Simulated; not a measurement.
# C₃H₈Si: single points with varied inputs

How do the results and run time of C₃H₈Si respond when the settings are drawn wide?

Computed with an electronic-structure code, Gaussian basis. Level: the settings change from run to run.

1 further run of the same task is left out (it didn't finish).

**1. The geometry**

The geometry comes from an earlier relaxation with PBE0-D4 in a triple-zeta def2 set; it is a stationary point, not always the lowest conformer.

SMILES `C1C[SiH2]C1`, 12 atoms, charge 0, spin multiplicity 1.

Atoms are counted from 1 here; the program's logs count them from 0.

Bond lengths: C1–C2 1.553 Å, C1–C4 1.553 Å, C1–H5 1.093 Å, C1–H6 1.093 Å, C2–Si3 1.884 Å, C2–H7 1.093 Å, C2–H8 1.089 Å, Si3–C4 1.884 Å, Si3–H9 1.491 Å, Si3–H10 1.490 Å, C4–H11 1.093 Å, C4–H12 1.089 Å. Angles: C2–C1–C4 100.8°, C2–C1–H5 114.7°, C2–C1–H6 109.6°, C4–C1–H5 114.7°, C4–C1–H6 109.6°, H5–C1–H6 107.3°, C1–C2–Si3 86.1°, C1–C2–H7 110.9°, C1–C2–H8 116.4°, Si3–C2–H7 111.0°, Si3–C2–H8 122.0°, H7–C2–H8 108.7°, C2–Si3–C4 78.9°, C2–Si3–H9 120.7°, C2–Si3–H10 113.0°, C4–Si3–H9 120.7°, C4–Si3–H10 113.0°, H9–Si3–H10 108.2° and more.

**2. RPA/cc-pVTZ-DK**

Options: atoms shaken by 0.15 Å, correlated electrons set to outside_noble_gas.

in.yaml reads:

```yaml
crystal:
  periodic: [false, false, false]
  atoms:
    - {symbol: C, position_ang: [-0.903152, 0.433423, -0.351931]}
    - {symbol: C, position_ang: [0.490862, 1.261688, -0.063981]}
    - {symbol: Si, position_ang: [0.907806, -0.376456, 0.828771]}
    - {symbol: C, position_ang: [-0.407233, -1.064662, -0.464119]}
    - {symbol: H, position_ang: [-1.483152, 0.563859, -1.597621]}
    - {symbol: H, position_ang: [-1.582965, 0.818728, 0.275960]}
    - {symbol: H, position_ang: [1.122105, 1.188193, -0.971959]}
    - {symbol: H, position_ang: [0.230462, 2.065880, 0.535158]}
    - {symbol: H, position_ang: [2.384519, -0.840351, 0.391583]}
    - {symbol: H, position_ang: [0.623667, -0.651124, 2.409402]}
    - {symbol: H, position_ang: [0.052989, -1.487808, -1.235781]}
    - {symbol: H, position_ang: [-1.187240, -1.850904, -0.097498]}
basis:
  gaussian: {orbitals: cc-pVTZ-DK}
hamiltonian: {xc: {name: HF}}
correlation: {method: rpa, electrons: outside_noble_gas}
```

Launch:

```sh
$ dft run in.yaml --threads 2 --pin off --events-out ev --progress --plain --max-ram 4352MiB
```

Output:

```text
Functional definition: HF
  name "HF"
  cite "Fock, Z. Phys. 61, 126 (1930) doi:10.1007/BF01340294"
  parent pbe
  exchange = exact_x
  correlation = 0
1322 factors; integrals over basis functions are off by at most 8.7e-4 eV
mean field evaluation 1: about -11092.1457 eV, gradient 3.3e1 eV
mean field evaluation 2: about -11092.4044 eV, gradient 3.3e1 eV
mean field evaluation 4: about -11095.5864 eV, gradient 3.8e0 eV
mean field evaluation 8: about -11095.6468 eV, gradient 2.2e-1 eV
mean field -11095.64708105 eV, -407.7575093287 hartree, gradient 2.2e-6 eV, S^2 0.000000; 0 other end points of the search recorded, 0 dependent functions left out
8 core orbitals not correlated: weight in the atoms' cores, before any rotation towards them, 1.000 or more for the frozen orbitals, at most 0.000 for the correlated occupied ones
reference -11095.64708105 eV, -407.7575093287 hartree; 12, 12 occupied and 216, 216 virtual orbitals, 1322 factors
Total energy: -11117.77624882 eV, -408.5707412447 hartree
Relativity: scalar
```

It took 6 s on 2 threads of Intel Xeon Platinum 8259CL at 2.50GHz, shared host; peak memory 0.55 GiB.

**3. RPBE/6-31G***

This run has charge +1, multiplicity 2, D3(BJ) with three-body dispersion.

in.yaml reads:

```yaml
crystal:
  periodic: [false, false, false]
  atoms:
    - {symbol: C, position_ang: [-0.898518, 0.397071, -0.417822]}
    - {symbol: C, position_ang: [0.390125, 1.148372, 0.016012]}
    - {symbol: Si, position_ang: [0.929840, -0.484445, 0.785884]}
    - {symbol: C, position_ang: [-0.391086, -1.071175, -0.422838]}
    - {symbol: H, position_ang: [-1.328640, 0.735630, -1.364441]}
    - {symbol: H, position_ang: [-1.668490, 0.516389, 0.349380]}
    - {symbol: H, position_ang: [1.007816, 1.396388, -0.851179]}
    - {symbol: H, position_ang: [0.248789, 2.048595, 0.612214]}
    - {symbol: H, position_ang: [2.338887, -0.955682, 0.661272]}
    - {symbol: H, position_ang: [0.518179, -0.621197, 2.211420]}
    - {symbol: H, position_ang: [0.048656, -1.328680, -1.389997]}
    - {symbol: H, position_ang: [-1.118557, -1.836266, -0.155904]}
basis:
  gaussian: {orbitals: "6-31G*"}
total_charge: 1
magnetization: {spin_polarized: true, initial_magnetization: 1}
hamiltonian: {xc: {name: RPBE}, dispersion: d3bjatm}
output: {forces: true}
```

The command is unchanged.

Output, shortened:

```text
Functional definition: RPBE
  name "RPBE"
  cite "Hammer, Hansen & Nørskov, Phys. Rev. B 59, 7413 (1999) doi:10.1103/PhysRevB.59.7413"
  cite "Perdew, Burke & Ernzerhof, Phys. Rev. Lett. 77, 3865 (1996) doi:10.1103/PhysRevLett.77.3865"
[...]
1059 factors; their error is unknown
[...]
mean field -11108.02007781 eV, -408.2122085731 hartree, gradient 8.1e-6 eV, S^2 0.752284; 5 other end points of the search recorded, 0 dependent functions left out
[...]
reference -11108.02010823 eV, -408.2122096909 hartree; 20, 19 occupied and 60, 61 virtual orbitals, 1059 factors
Total energy: -11109.43527159 eV, -408.2642159853 hartree
Atom 0 at    -0.898518     0.397071    -0.417822 Å, force     1.055671    -0.976496     3.060605 eV/Å
Atom 1 at     0.390125     1.148372     0.016012 Å, force    -0.286096     2.474100    -0.683765 eV/Å
Atom 2 at     0.929840    -0.484445     0.785884 Å, force     0.162919    -0.169028     0.561706 eV/Å
Atom 3 at    -0.391086    -1.071175    -0.422838 Å, force    -1.639710    -1.375077    -1.443846 eV/Å
Atom 4 at    -1.328640     0.735630    -1.364441 Å, force     0.454052     0.069703    -1.160514 eV/Å
Atom 5 at    -1.668490     0.516389     0.349380 Å, force    -0.162832     0.011521     0.231659 eV/Å
Atom 6 at     1.007816     1.396388    -0.851179 Å, force     0.552238    -0.036700    -0.113978 eV/Å
Atom 7 at     0.248789     2.048595     0.612214 Å, force    -0.056875     0.225165     0.205333 eV/Å
Atom 8 at     2.338887    -0.955682     0.661272 Å, force     0.217813     0.056126    -0.671548 eV/Å
Atom 9 at     0.518179    -0.621197     2.211420 Å, force    -0.561753     0.187183     0.052543 eV/Å
Atom 10 at     0.048656    -1.328680    -1.389997 Å, force     0.470330    -0.269104    -0.159853 eV/Å
Atom 11 at    -1.118557    -1.836266    -0.155904 Å, force    -0.205756    -0.197393     0.121657 eV/Å
Dipole moment:    -0.047237     0.038704    -0.111435 e Å
```

Wall time 4.5 s (2 threads of Intel Xeon Platinum 8259CL at 2.50GHz, shared host).

Largest force 3.382 eV/Å, ⟨S²⟩ 0.752.

**4. B3LYP5/STO-3G**

Options: high accuracy.

Changes to in.yaml since step 3:

```diff
@@ -16,6 +16,5 @@
 basis:
-  gaussian: {orbitals: "6-31G*"}
-total_charge: 1
-magnetization: {spin_polarized: true, initial_magnetization: 1}
-hamiltonian: {xc: {name: RPBE}, dispersion: d3bjatm}
+  gaussian: {orbitals: STO-3G}
+hamiltonian: {xc: {name: B3LYP5}}
+accuracy: high
 output: {forces: true}
```

Same command.

Output, shortened:

```text
Functional definition: B3LYP5
  name "B3LYP5"
  cite "Stephens, Devlin, Chabalowski & Frisch, J. Phys. Chem. 98, 11623 (1994) doi:10.1021/j100096a001"
  cite "Becke, Phys. Rev. A 38, 3098 (1988) doi:10.1103/PhysRevA.38.3098"
  cite "Lee, Yang & Parr, Phys. Rev. B 37, 785 (1988) doi:10.1103/PhysRevB.37.785"
  cite "Vosko, Wilk & Nusair, Can. J. Phys. 58, 1200 (1980) doi:10.1139/p80-159"
[...]
692 factors; integrals over basis functions are off by at most 2.9e-9 eV
[...]
mean field -10985.58099030 eV, -403.7126550993 hartree, gradient 8.4e-9 eV, S^2 0.000000; 0 other end points of the search recorded, 0 dependent functions left out
[...]
reference -10985.58102522 eV, -403.7126563826 hartree; 20, 20 occupied and 12, 12 virtual orbitals, 692 factors
Total energy: -10985.58102522 eV, -403.7126563826 hartree
[...]
Atom 2 at     0.929840    -0.484445     0.785884 Å, force     0.943974    -0.572868     1.221672 eV/Å
Atom 3 at    -0.391086    -1.071175    -0.422838 Å, force     0.759876    -0.241701     0.281327 eV/Å
Atom 4 at    -1.328640     0.735630    -1.364441 Å, force    -0.206361     0.149159    -0.387355 eV/Å
Atom 5 at    -1.668490     0.516389     0.349380 Å, force    -0.306092     0.052374     0.279918 eV/Å
Atom 6 at     1.007816     1.396388    -0.851179 Å, force     0.073873     0.122357    -0.221012 eV/Å
Atom 7 at     0.248789     2.048595     0.612214 Å, force    -0.136203     0.234239     0.245588 eV/Å
Atom 8 at     2.338887    -0.955682     0.661272 Å, force    -0.909089     0.320261    -0.002577 eV/Å
Atom 9 at     0.518179    -0.621197     2.211420 Å, force     0.269286     0.093560    -0.955798 eV/Å
Atom 10 at     0.048656    -1.328680    -1.389997 Å, force     0.010715    -0.057705    -0.256407 eV/Å
Atom 11 at    -1.118557    -1.836266    -0.155904 Å, force    -0.278432    -0.169718     0.165719 eV/Å
Dipole moment:     0.077905    -0.035367     0.039845 e Å
```

Wall time 3 s (2 threads of Intel Xeon Platinum 8259CL at 2.50GHz, shared host).

Largest force 1.647 eV/Å, dipole 0.45 D.

**5. revPBE0/6-31G**

Set apart from the defaults: charge -1, multiplicity 2, atoms shaken by 0.15 Å, D3(BJ) with three-body dispersion.

in.yaml reads:

```yaml
crystal:
  periodic: [false, false, false]
  atoms:
    - {symbol: C, position_ang: [-0.851699, 0.685285, -0.531803]}
    - {symbol: C, position_ang: [0.413036, 1.389658, -0.083699]}
    - {symbol: Si, position_ang: [0.930348, -0.431046, 0.825235]}
    - {symbol: C, position_ang: [-0.292069, -1.316692, -0.192808]}
    - {symbol: H, position_ang: [-1.316357, 0.406655, -1.358962]}
    - {symbol: H, position_ang: [-1.723334, 0.475099, 0.385097]}
    - {symbol: H, position_ang: [1.181623, 1.633445, -0.865289]}
    - {symbol: H, position_ang: [0.136079, 2.162021, 0.596812]}
    - {symbol: H, position_ang: [2.536109, -1.036963, 0.756212]}
    - {symbol: H, position_ang: [0.571265, -0.572424, 2.128974]}
    - {symbol: H, position_ang: [0.137817, -1.439941, -1.220746]}
    - {symbol: H, position_ang: [-1.001742, -1.966130, -0.063866]}
basis:
  gaussian: {orbitals: 6-31G}
total_charge: -1
magnetization: {spin_polarized: true, initial_magnetization: 1}
hamiltonian: {xc: {name: revPBE0}, dispersion: d3bjatm}
output: {forces: true}
```

The command is unchanged.

Output, shortened:

```text
Functional definition: revPBE0
  name "revPBE0"
  cite "Zhang & Yang, Phys. Rev. Lett. 80, 890 (1998) doi:10.1103/PhysRevLett.80.890"
  cite "Adamo & Barone, J. Chem. Phys. 110, 6158 (1999) doi:10.1063/1.478522"
  cite "Perdew, Burke & Ernzerhof, Phys. Rev. Lett. 77, 3865 (1996) doi:10.1103/PhysRevLett.77.3865"
[...]
777 factors; integrals over basis functions are off by at most 2.1e-4 eV
[...]
mean field -11108.34928798 eV, -408.2243068236 hartree, gradient 7.8e-5 eV, S^2 0.754261; 0 other end points of the search recorded, 0 dependent functions left out
[...]
reference -11108.34932006 eV, -408.2243080026 hartree; 21, 20 occupied and 35, 36 virtual orbitals, 777 factors
Total energy: -11108.92210079 eV, -408.2453573064 hartree
Atom 0 at    -0.851699     0.685285    -0.531803 Å, force    -1.242339     0.440138     6.645709 eV/Å
[...]
Atom 2 at     0.930348    -0.431046     0.825235 Å, force     3.145179    -0.461751    -2.564670 eV/Å
Atom 3 at    -0.292069    -1.316692    -0.192808 Å, force     5.257731     3.759920    -3.058783 eV/Å
Atom 4 at    -1.316357     0.406655    -1.358962 Å, force    -1.459835    -0.518953    -4.470399 eV/Å
Atom 5 at    -1.723334     0.475099     0.385097 Å, force     2.374749     1.368397    -2.299560 eV/Å
Atom 6 at     1.181623     1.633445    -0.865289 Å, force    -0.862522     0.071558     0.639003 eV/Å
Atom 7 at     0.136079     2.162021     0.596812 Å, force     0.549760     0.915768     0.581378 eV/Å
Atom 8 at     2.536109    -1.036963     0.756212 Å, force    -1.356033     0.478970     0.159395 eV/Å
Atom 9 at     0.571265    -0.572424     2.128974 Å, force    -0.844805    -0.191217     3.830662 eV/Å
Atom 10 at     0.137817    -1.439941    -1.220746 Å, force    -0.208845    -0.150772     0.461711 eV/Å
Atom 11 at    -1.001742    -1.966130    -0.063866 Å, force    -4.381082    -3.732790     1.561358 eV/Å
Dipole moment:    -0.304932     0.341018    -0.204313 e Å
```

Run time: 2.6 s. Hardware: 2 threads of Intel Xeon Platinum 8259CL at 2.50GHz, shared host.

Largest force 7.151 eV/Å, ⟨S²⟩ 0.754.

(Continued in part 2 of 2.)
